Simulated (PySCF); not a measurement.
# C₂H₉AsB+: electronic structure in real space

Aim: take C₂H₉AsB+ and measure its response to a uniform field, compute its lowest excited states and analyse its density (charges, bond critical points, surface potential).

Method: levels as typed in each script, gas phase, geometry from GFN2-xTB; program: PySCF 2.14.0.

### Step 1. Where the work starts

SMILES `B[C@@H](C)[As@H3+]`, 13 atoms, charge 1, spin multiplicity 1.

Bond lengths: B1–C2 1.581 Å, B1–H5 1.171 Å, B1–H6 1.163 Å, C2–C3 1.531 Å, C2–As4 1.996 Å, C2–H7 1.106 Å, C3–H8 1.093 Å, C3–H9 1.097 Å, C3–H10 1.087 Å, As4–H11 1.470 Å, As4–H12 1.475 Å, As4–H13 1.470 Å. Angles: C2–B1–H5 118.9°, C2–B1–H6 119.6°, H5–B1–H6 121.5°, B1–C2–C3 119.4°, B1–C2–As4 113.3°, B1–C2–H7 103.0°, C3–C2–As4 106.7°, C3–C2–H7 109.3°, As4–C2–H7 104.1°, C2–C3–H8 110.7°, C2–C3–H9 111.5°, C2–C3–H10 110.0°, H8–C3–H9 108.6°, H8–C3–H10 107.8°, H9–C3–H10 108.1°, C2–As4–H11 111.8°, C2–As4–H12 112.4°, C2–As4–H13 116.8° and more.

Geometry (Å):

```xyz
13
charge 1, multiplicity 1
B     1.69202    1.46442    0.12777
C     1.03729    0.10719   -0.35101
C     1.64160   -1.22214    0.10844
As   -0.92157    0.00376    0.01734
H     1.03159    2.43127    0.16151
H     2.82434    1.49359    0.39078
H     1.10000    0.17622   -1.45277
H     1.54656   -1.33677    1.19112
H     1.15376   -2.07532   -0.37779
H     2.70027   -1.25340   -0.13730
H    -1.20141   -0.12324    1.45470
H    -1.53648   -1.20831   -0.55448
H    -1.74017    1.13941   -0.43155
```

### Step 2. Response to an electric field (TPSS/def2-svpd)

input.py

```python
import numpy as np
from pyscf import gto, scf, dft
from pyscf.scf import atom_ks, atom_hf
from scipy.linalg import block_diag

def solve(mol, dm0=None, hcore=None):
    mf = (dft.UKS if mol.spin else dft.RKS)(mol, xc='tpss')
    mf.grids.level = 3
    mf = mf.density_fit(auxbasis='def2-universal-jkfit')
    mf.conv_tol, mf.max_cycle = 1e-8, 80
    if hcore is not None:
        mf.get_hcore = lambda *args: hcore
    mf.kernel(dm0)
    if not mf.converged:
        mf = mf.newton().run(mf.mo_coeff, mf.mo_occ, max_cycle=30)
    assert mf.converged, 'SCF not converged'
    return mf

mol = gto.M(atom='''
B      1.69202     1.46442     0.12777
C      1.03729     0.10719    -0.35101
C      1.64160    -1.22214     0.10844
As    -0.92157     0.00376     0.01734
H      1.03159     2.43127     0.16151
H      2.82434     1.49359     0.39078
H      1.10000     0.17622    -1.45277
H      1.54656    -1.33677     1.19112
H      1.15376    -2.07532    -0.37779
H      2.70027    -1.25340    -0.13730
H     -1.20141    -0.12324     1.45470
H     -1.53648    -1.20831    -0.55448
H     -1.74017     1.13941    -0.43155
''', basis='def2-svpd', charge=1, spin=0, verbose=4)
field = np.array([0.004, 0.0, 0.0])  # atomic units
mol.set_common_orig(mol.atom_charges() @ mol.atom_coords() / mol.atom_charges().sum())
mf = solve(mol)
out = dict(dm0=mf.make_rdm1(), d0=mf.dip_moment(unit='AU'), e0=mf.e_tot)
for name, sign in (('p', 1), ('m', -1)):
    h = mf.get_hcore() + sign * np.einsum('x,xij->ij', field, mol.intor('int1e_r'))
    mi = solve(mol, mf.make_rdm1(), h)
    out.update({'dm' + name: mi.make_rdm1(), 'd' + name: mi.dip_moment(unit='AU'), 'e' + name: mi.e_tot})
# spherically averaged free atoms, for the promolecule
atm = atom_ks.get_atm_nrks(mol, xc='tpss')
pro = block_diag(*[(atm[a[0]][2] * atm[a[0]][3]) @ atm[a[0]][2].T for a in mol._atom])
np.savez('result.npz', pro=pro, **out)
```

On the command line:

```sh
OMP_NUM_THREADS=1 python input.py
```

The program printed:

```text
[ENV] PYSCF_TMPDIR <dir>
[ENV] PYSCF_MAX_MEMORY 1375
[INPUT] verbose = 4
[INPUT] num. atoms = 13
[INPUT] num. electrons = 58
[INPUT] charge = 1
[INPUT] spin (= nelec alpha-beta = 2S) = 0
[INPUT] symmetry False subgroup None
[INPUT] Mole.unit = angstrom
[INPUT] Symbol           X                Y                Z      unit          X                Y                Z       unit  Magmom
[INPUT]  1 B      1.692020000000   1.464420000000   0.127770000000 AA    3.197454397287   2.767352731336   0.241450306936 Bohr   0.0
[INPUT]  2 C      1.037290000000   0.107190000000  -0.351010000000 AA    1.960194011750   0.202559743292  -0.663312766984 Bohr   0.0
[INPUT]  3 C      1.641600000000  -1.222140000000   0.108440000000 AA    3.102174406086  -2.309509885876   0.204921900948 Bohr   0.0
[INPUT]  4 As    -0.921570000000   0.003760000000   0.017340000000 AA   -1.741514904615   0.007105370228   0.032767851000 Bohr   0.0
[INPUT]  5 H      1.031590000000   2.431270000000   0.161510000000 AA    1.949422572840   4.594434434871   0.305209666379 Bohr   0.0
[INPUT]  6 H      2.824340000000   1.493590000000   0.390780000000 AA    5.337229082654   2.822476042389   0.738467174958 Bohr   0.0
[INPUT]  7 H      1.100000000000   0.176220000000  -1.452770000000 AA    2.078698737022   0.333007537671  -2.745337421984 Bohr   0.0
[INPUT]  8 H      1.546560000000  -1.336770000000   1.191120000000 AA    2.922574835207  -2.526129191535   2.250890581492 Bohr   0.0
[INPUT]  9 H      1.153760000000  -2.075320000000  -0.377790000000 AA    2.180290413478  -3.921786420832  -0.713919632599 Bohr   0.0
[INPUT] 10 H      2.700270000000  -1.253400000000  -0.137300000000 AA    5.102770762379  -2.368582724530  -0.259459396903 Bohr   0.0
[INPUT] 11 H     -1.201410000000  -0.123240000000   1.454700000000 AA   -2.270335863314  -0.232889847591   2.748984593405 Bohr   0.0
[INPUT] 12 H     -1.536480000000  -1.208310000000  -0.554480000000 AA   -2.903526395872  -2.283374973573  -1.047815341549 Bohr   0.0
[INPUT] 13 H     -1.740170000000   1.139410000000  -0.431550000000 AA   -3.288444710184   2.153172843591  -0.815511309056 Bohr   0.0

nuclear repulsion = 260.15264475827
number of shells = 74
number of NR pGTOs = 260
number of NR cGTOs = 170
basis = def2-svpd
ecp = {}

******** <class 'pyscf.df.df_jk.DFRKS'> ********
method = DFRKS
initial guess = minao
damping factor = 0
level_shift factor = 0
DIIS = <class 'pyscf.scf.diis.CDIIS'>
diis_start_cycle = 1
diis_space = 8
diis_damp = 0
SCF conv_tol = 1e-08
SCF conv_tol_grad = None
SCF max_cycles = 80
direct_scf = False
XC library pyscf.dft.libxc version 7.0.0
    S. Lehtola, C. Steigemann, M. J.T. Oliveira, and M. A.L. Marques.,  SoftwareX 7, 1–5 (2018)
XC functionals = tpss
    J. Tao, J. P. Perdew, V. N. Staroverov, and G. E. Scuseria.,  Phys. Rev. Lett. 91, 146401 (2003)
    J. P. Perdew, J. Tao, V. N. Staroverov, and G. E. Scuseria.,  J. Chem. Phys. 120, 6898 (2004)
    J. Tao, J. P. Perdew, V. N. Staroverov, and G. E. Scuseria.,  Phys. Rev. Lett. 91, 146401 (2003)
    J. P. Perdew, J. Tao, V. N. Staroverov, and G. E. Scuseria.,  J. Chem. Phys. 120, 6898 (2004)
radial grids:
    Treutler-Ahlrichs [JCP 102, 346 (1995); DOI:10.1063/1.469408] (M4) radial grids

becke partition: Becke, JCP 88, 2547 (1988); DOI:10.1063/1.454033
pruning grids: <function nwchem_prune at 0xf14501a97600>
grids dens level: 3
symmetrized grids: False
atomic radii adjust function: <function treutler_atomic_radii_adjust at 0xf14501acc540>
small_rho_cutoff = 0
Set gradient conv threshold to 0.0001
Initial guess from minao.
tot grids = 150984
init E= -2341.15762508782
  HOMO = -0.356236103208435  LUMO = -0.149246410250767  gap/eV = 5.63248
cycle= 1 E= -2341.62167628119  delta_E= -0.464  |g|= 0.543  |ddm|=  5.2
  HOMO = -0.422455396106082  LUMO = -0.246172948536873  gap/eV = 4.79689
cycle= 2 E= -2341.55161110058  delta_E= 0.0701  |g|= 0.776  |ddm|= 1.95
  HOMO = -0.471026939568921  LUMO = -0.264373782641913  gap/eV = 5.62332
cycle= 3 E= -2341.67674255181  delta_E= -0.125  |g|= 0.0865  |ddm|= 1.23
  HOMO = -0.469041445656385  LUMO = -0.259432158085291  gap/eV = 5.70376
cycle= 4 E= -2341.67859978562  delta_E= -0.00186  |g|= 0.0387  |ddm|= 0.171
  HOMO = -0.471701421080412  LUMO = -0.260844795154165  gap/eV = 5.73770
cycle= 5 E= -2341.67896542636  delta_E= -0.000366  |g|= 0.00712  |ddm|= 0.0562
  HOMO = -0.471160592651161  LUMO = -0.260484435144715  gap/eV = 5.73279
cycle= 6 E= -2341.67897884416  delta_E= -1.34e-05  |g|= 0.00211  |ddm|= 0.0147
  HOMO = -0.471109702025881  LUMO = -0.260530047281122  gap/eV = 5.73016
cycle= 7 E= -2341.67897991649  delta_E= -1.07e-06  |g|= 0.000357  |ddm|= 0.00344
  HOMO = -0.471113014811204  LUMO = -0.260524716924699  gap/eV = 5.73040
cycle= 8 E= -2341.67897994987  delta_E= -3.34e-08  |g|= 8.82e-05  |ddm|= 0.000725
  HOMO = -0.471118681447234  LUMO = -0.260528918672452  gap/eV = 5.73044
cycle= 9 E= -2341.67897995241  delta_E= -2.54e-09  |g|= 1.68e-05  |ddm|= 0.000219
  HOMO = -0.471118408539957  LUMO = -0.260528057318208  gap/eV = 5.73046
Extra cycle  E= -2341.67897995239  delta_E= 2.64e-11  |g|= 1.98e-05  |ddm|= 7.96e-05
converged SCF energy = -2341.67897995239

WARN: System has nonzero charge 1; the dipole moment is origin-dependent.
Location of origin: [0. 0. 0.]

Dipole moment(X, Y, Z, A.U.): -0.39310, -0.08629, -0.13171

******** <class 'pyscf.df.df_jk.DFRKS'> ********
method = DFRKS
initial guess = minao
damping factor = 0
level_shift factor = 0
DIIS = <class 'pyscf.scf.diis.CDIIS'>
diis_start_cycle = 1
diis_space = 8
diis_damp = 0
SCF conv_tol = 1e-08
SCF conv_tol_grad = None
SCF max_cycles = 80
direct_scf = False
XC library pyscf.dft.libxc version 7.0.0
    S. Lehtola, C. Steigemann, M. J.T. Oliveira, and M. A.L. Marques.,  SoftwareX 7, 1–5 (2018)
XC functionals = tpss
    J. Tao, J. P. Perdew, V. N. Staroverov, and G. E. Scuseria.,  Phys. Rev. Lett. 91, 146401 (2003)
    J. P. Perdew, J. Tao, V. N. Staroverov, and G. E. Scuseria.,  J. Chem. Phys. 120, 6898 (2004)
    J. Tao, J. P. Perdew, V. N. Staroverov, and G. E. Scuseria.,  Phys. Rev. Lett. 91, 146401 (2003)
    J. P. Perdew, J. Tao, V. N. Staroverov, and G. E. Scuseria.,  J. Chem. Phys. 120, 6898 (2004)
radial grids:
    Treutler-Ahlrichs [JCP 102, 346 (1995); DOI:10.1063/1.469408] (M4) radial grids

becke partition: Becke, JCP 88, 2547 (1988); DOI:10.1063/1.454033
pruning grids: <function nwchem_prune at 0xf14501a97600>
grids dens level: 3
symmetrized grids: False
atomic radii adjust function: <function treutler_atomic_radii_adjust at 0xf14501acc540>
small_rho_cutoff = 0
Overwritten attributes  get_hcore  of <class 'pyscf.df.df_jk.DFRKS'>
Set gradient conv threshold to 0.0001
tot grids = 150984
init E= -2341.67740753859
  HOMO = -0.460026693766291  LUMO = -0.251945979335884  gap/eV = 5.66216
cycle= 1 E= -2341.67766647022  delta_E= -0.000259  |g|= 0.0281  |ddm|= 0.13
  HOMO = -0.466783870078843  LUMO = -0.256788511335508  gap/eV = 5.71426
cycle= 2 E= -2341.67733980128  delta_E= 0.000327  |g|= 0.0448  |ddm|= 0.12
  HOMO = -0.463430863543741  LUMO = -0.253922584146904  gap/eV = 5.70101
cycle= 3 E= -2341.67799835711  delta_E= -0.000659  |g|= 0.00652  |ddm|= 0.0663
  HOMO = -0.463187727157909  LUMO = -0.253831596503594  gap/eV = 5.69687
cycle= 4 E= -2341.6780105176  delta_E= -1.22e-05  |g|= 0.00102  |ddm|= 0.012
  HOMO = -0.463188461323656  LUMO = -0.253842236478653  gap/eV = 5.69660
cycle= 5 E= -2341.67801082712  delta_E= -3.1e-07  |g|= 0.000277  |ddm|= 0.002
  HOMO = -0.463186125846709  LUMO = -0.25385011491081  gap/eV = 5.69632
cycle= 6 E= -2341.67801084148  delta_E= -1.44e-08  |g|= 5.65e-05  |ddm|= 0.000465
  HOMO = -0.463181100120604  LUMO = -0.253844529522305  gap/eV = 5.69634
cycle= 7 E= -2341.67801084214  delta_E= -6.6e-10  |g|= 1.03e-05  |ddm|= 0.0001
  HOMO = -0.463182707438355  LUMO = -0.253845759696171  gap/eV = 5.69635
Extra cycle  E= -2341.67801084212  delta_E= 2.09e-11  |g|= 1.31e-05  |ddm|= 3.67e-05
converged SCF energy = -2341.67801084212

WARN: System has nonzero charge 1; the dipole moment is origin-dependent.
Location of origin: [0. 0. 0.]

Dipole moment(X, Y, Z, A.U.): -0.09076, -0.08244, -0.12959

******** <class 'pyscf.df.df_jk.DFRKS'> ********
method = DFRKS
initial guess = minao
...

******** <class 'pyscf.scf.atom_ks.AtomSphAverageRKS'> ********
method = AtomSphAverageRKS
initial guess = vsap
damping factor = 0
level_shift factor = 0
diis_start_cycle = 1
diis_space = 12
SCF conv_tol = 1e-09
SCF conv_tol_grad = None
SCF max_cycles = 50
direct_scf = True
direct_scf_tol = 1e-13
XC library pyscf.dft.libxc version 7.0.0
    S. Lehtola, C. Steigemann, M. J.T. Oliveira, and M. A.L. Marques.,  SoftwareX 7, 1–5 (2018)
XC functionals = tpss
    J. Tao, J. P. Perdew, V. N. Staroverov, and G. E. Scuseria.,  Phys. Rev. Lett. 91, 146401 (2003)
    J. P. Perdew, J. Tao, V. N. Staroverov, and G. E. Scuseria.,  J. Chem. Phys. 120, 6898 (2004)
    J. Tao, J. P. Perdew, V. N. Staroverov, and G. E. Scuseria.,  Phys. Rev. Lett. 91, 146401 (2003)
    J. P. Perdew, J. Tao, V. N. Staroverov, and G. E. Scuseria.,  J. Chem. Phys. 120, 6898 (2004)
radial grids:
    Treutler-Ahlrichs [JCP 102, 346 (1995); DOI:10.1063/1.469408] (M4) radial grids

becke partition: Becke, JCP 88, 2547 (1988); DOI:10.1063/1.454033
pruning grids: <function nwchem_prune at 0xf14501a97600>
grids dens level: 3
symmetrized grids: False
atomic radii adjust function: <function treutler_atomic_radii_adjust at 0xf14501acc540>
User specified grid scheme (100, 434)
small_rho_cutoff = 0
Set gradient conv threshold to 3.16228e-05
tot grids = 24752
init E= 235.540054988372
cycle= 1 E= 235.539173945286  delta_E= -0.000881  |g|=    0  |ddm|= 0.0989
cycle= 2 E= 235.539173023654  delta_E= -9.22e-07  |g|=    0  |ddm|= 0.00398
cycle= 3 E= 235.539172896034  delta_E= -1.28e-07  |g|=    0  |ddm|= 0.0017
cycle= 4 E= 235.539172874262  delta_E= -2.18e-08  |g|=    0  |ddm|= 0.000704
cycle= 5 E= 235.539172870549  delta_E= -3.71e-09  |g|=    0  |ddm|= 0.000291
cycle= 6 E= 235.539172869826  delta_E= -7.23e-10  |g|=    0  |ddm|= 6.54e-05
Extra cycle  E= 235.539172869792  delta_E= -3.39e-11  |g|=    0  |ddm|= 2.78e-05
Atomic HF for atom  B  converged. SCF energy = 235.539172869792

******** <class 'pyscf.scf.atom_ks.AtomSphAverageRKS'> ********
method = AtomSphAverageRKS
initial guess = vsap
damping factor = 0
level_shift factor = 0
diis_start_cycle = 1
diis_space = 12
SCF conv_tol = 1e-09
SCF conv_tol_grad = None
SCF max_cycles = 50
direct_scf = True
direct_scf_tol = 1e-13
XC library pyscf.dft.libxc version 7.0.0
    S. Lehtola, C. Steigemann, M. J.T. Oliveira, and M. A.L. Marques.,  SoftwareX 7, 1–5 (2018)
XC functionals = tpss
    J. Tao, J. P. Perdew, V. N. Staroverov, and G. E. Scuseria.,  Phys. Rev. Lett. 91, 146401 (2003)
    J. P. Perdew, J. Tao, V. N. Staroverov, and G. E. Scuseria.,  J. Chem. Phys. 120, 6898 (2004)
    J. Tao, J. P. Perdew, V. N. Staroverov, and G. E. Scuseria.,  Phys. Rev. Lett. 91, 146401 (2003)
    J. P. Perdew, J. Tao, V. N. Staroverov, and G. E. Scuseria.,  J. Chem. Phys. 120, 6898 (2004)
radial grids:
    Treutler-Ahlrichs [JCP 102, 346 (1995); DOI:10.1063/1.469408] (M4) radial grids

becke partition: Becke, JCP 88, 2547 (1988); DOI:10.1063/1.454033
pruning grids: <function nwchem_prune at 0xf14501a97600>
grids dens level: 3
symmetrized grids: False
atomic radii adjust function: <function treutler_atomic_radii_adjust at 0xf14501acc540>
User specified grid scheme (100, 434)
small_rho_cutoff = 0
Set gradient conv threshold to 3.16228e-05
tot grids = 24752
init E= 222.428031487763
cycle= 1 E= 222.40682324062  delta_E= -0.0212  |g|=    0  |ddm|= 0.59
cycle= 2 E= 222.400940944906  delta_E= -0.00588  |g|=    0  |ddm|= 0.337
cycle= 3 E= 222.398001443891  delta_E= -0.00294  |g|=    0  |ddm|= 0.163
cycle= 4 E= 222.397755792913  delta_E= -0.000246  |g|=    0  |ddm|= 0.0667
cycle= 5 E= 222.397640325905  delta_E= -0.000115  |g|=    0  |ddm|= 0.0331
cycle= 6 E= 222.397629929107  delta_E= -1.04e-05  |g|=    0  |ddm|= 0.0136
cycle= 7 E= 222.397625101713  delta_E= -4.83e-06  |g|=    0  |ddm|= 0.0068
cycle= 8 E= 222.397624660333  delta_E= -4.41e-07  |g|=    0  |ddm|= 0.0028
cycle= 9 E= 222.397624455907  delta_E= -2.04e-07  |g|=    0  |ddm|= 0.0014
cycle= 10 E= 222.397624437157  delta_E= -1.88e-08  |g|=    0  |ddm|= 0.000577
cycle= 11 E= 222.397624428477  delta_E= -8.68e-09  |g|=    0  |ddm|= 0.000289
cycle= 12 E= 222.39762442768  delta_E= -7.97e-10  |g|=    0  |ddm|= 0.000119
Extra cycle  E= 222.397624427405  delta_E= -2.75e-10  |g|=    0  |ddm|= 6.99e-05
Atomic HF for atom  C  converged. SCF energy = 222.397624427405

******** <class 'pyscf.scf.atom_ks.AtomSphAverageRKS'> ********
method = AtomSphAverageRKS
initial guess = vsap
damping factor = 0
level_shift factor = 0
diis_start_cycle = 1
diis_space = 12
SCF conv_tol = 1e-09
SCF conv_tol_grad = None
SCF max_cycles = 50
direct_scf = True
direct_scf_tol = 1e-13
XC library pyscf.dft.libxc version 7.0.0
    S. Lehtola, C. Steigemann, M. J.T. Oliveira, and M. A.L. Marques.,  SoftwareX 7, 1–5 (2018)
XC functionals = tpss
    J. Tao, J. P. Perdew, V. N. Staroverov, and G. E. Scuseria.,  Phys. Rev. Lett. 91, 146401 (2003)
    J. P. Perdew, J. Tao, V. N. Staroverov, and G. E. Scuseria.,  J. Chem. Phys. 120, 6898 (2004)
    J. Tao, J. P. Perdew, V. N. Staroverov, and G. E. Scuseria.,  Phys. Rev. Lett. 91, 146401 (2003)
    J. P. Perdew, J. Tao, V. N. Staroverov, and G. E. Scuseria.,  J. Chem. Phys. 120, 6898 (2004)
radial grids:
    Treutler-Ahlrichs [JCP 102, 346 (1995); DOI:10.1063/1.469408] (M4) radial grids

becke partition: Becke, JCP 88, 2547 (1988); DOI:10.1063/1.454033
pruning grids: <function nwchem_prune at 0xf14501a97600>
grids dens level: 3
symmetrized grids: False
atomic radii adjust function: <function treutler_atomic_radii_adjust at 0xf14501acc540>
User specified grid scheme (100, 434)
small_rho_cutoff = 0
Set gradient conv threshold to 3.16228e-05
tot grids = 22928
init E= -1975.25012956804
cycle= 1 E= -1975.24960054835  delta_E= 0.000529  |g|=    0  |ddm|= 0.362
cycle= 2 E= -1975.24676925302  delta_E= 0.00283  |g|=    0  |ddm|= 0.601
cycle= 3 E= -1975.26506400393  delta_E= -0.0183  |g|=    0  |ddm|= 0.299
cycle= 4 E= -1975.26506147167  delta_E= 2.53e-06  |g|=    0  |ddm|= 0.0198
cycle= 5 E= -1975.26508656399  delta_E= -2.51e-05  |g|=    0  |ddm|= 0.0113
cycle= 6 E= -1975.2650865681  delta_E= -4.12e-09  |g|=    0  |ddm|= 0.000315
cycle= 7 E= -1975.26508658184  delta_E= -1.37e-08  |g|=    0  |ddm|= 0.000268
cycle= 8 E= -1975.26508658226  delta_E= -4.26e-10  |g|=    0  |ddm|= 6.5e-05
Extra cycle  E= -1975.26508658228  delta_E= -1.46e-11  |g|=    0  |ddm|= 1.54e-05
Atomic HF for atom  As  converged. SCF energy = -1975.26508658228

******** <class 'pyscf.scf.atom_ks.AtomSphAverageRKS'> ********
method = AtomSphAverageRKS
initial guess = vsap
damping factor = 0
level_shift factor = 0
diis_start_cycle = 1
diis_space = 12
SCF conv_tol = 1e-09
SCF conv_tol_grad = None
SCF max_cycles = 50
direct_scf = True
direct_scf_tol = 1e-13
XC library pyscf.dft.libxc version 7.0.0
    S. Lehtola, C. Steigemann, M. J.T. Oliveira, and M. A.L. Marques.,  SoftwareX 7, 1–5 (2018)
XC functionals = tpss
    J. Tao, J. P. Perdew, V. N. Staroverov, and G. E. Scuseria.,  Phys. Rev. Lett. 91, 146401 (2003)
    J. P. Perdew, J. Tao, V. N. Staroverov, and G. E. Scuseria.,  J. Chem. Phys. 120, 6898 (2004)
    J. Tao, J. P. Perdew, V. N. Staroverov, and G. E. Scuseria.,  Phys. Rev. Lett. 91, 146401 (2003)
    J. P. Perdew, J. Tao, V. N. Staroverov, and G. E. Scuseria.,  J. Chem. Phys. 120, 6898 (2004)
radial grids:
    Treutler-Ahlrichs [JCP 102, 346 (1995); DOI:10.1063/1.469408] (M4) radial grids

becke partition: Becke, JCP 88, 2547 (1988); DOI:10.1063/1.454033
pruning grids: <function nwchem_prune at 0xf14501a97600>
grids dens level: 3
symmetrized grids: False
atomic radii adjust function: <function treutler_atomic_radii_adjust at 0xf14501acc540>
User specified grid scheme (100, 434)
small_rho_cutoff = 0
Set gradient conv threshold to 3.16228e-05
tot grids = 26240
init E= 259.705370545788
cycle= 1 E= 259.695287183216  delta_E= -0.0101  |g|=    0  |ddm|= 0.24
cycle= 2 E= 259.69528255165  delta_E= -4.63e-06  |g|=    0  |ddm|= 0.00526
cycle= 3 E= 259.695282531598  delta_E= -2.01e-08  |g|=    0  |ddm|= 0.000346
cycle= 4 E= 259.695282531513  delta_E= -8.44e-11  |g|=    0  |ddm|= 2.24e-05
Extra cycle  E= 259.695282531513  delta_E= -3.41e-13  |g|=    0  |ddm|= 1.45e-06
Atomic HF for atom  H  converged. SCF energy = 259.695282531513
```

Wall time 2.4 min (1 thread of Arm Neoverse V2, shared host); peak memory 0.67 GiB.

The free atoms at the end serve only for the promolecule density; their printed energies are not used.

### Step 3. Analysis of result.npz

Change of the density in a field of 0.21 V/Å.

The induced dipole is 0.76 D (along the field); α along this axis, from the fields in both directions, is 75 bohr³ (11.1 Å³).

(Part 1 of 3 ends here.)
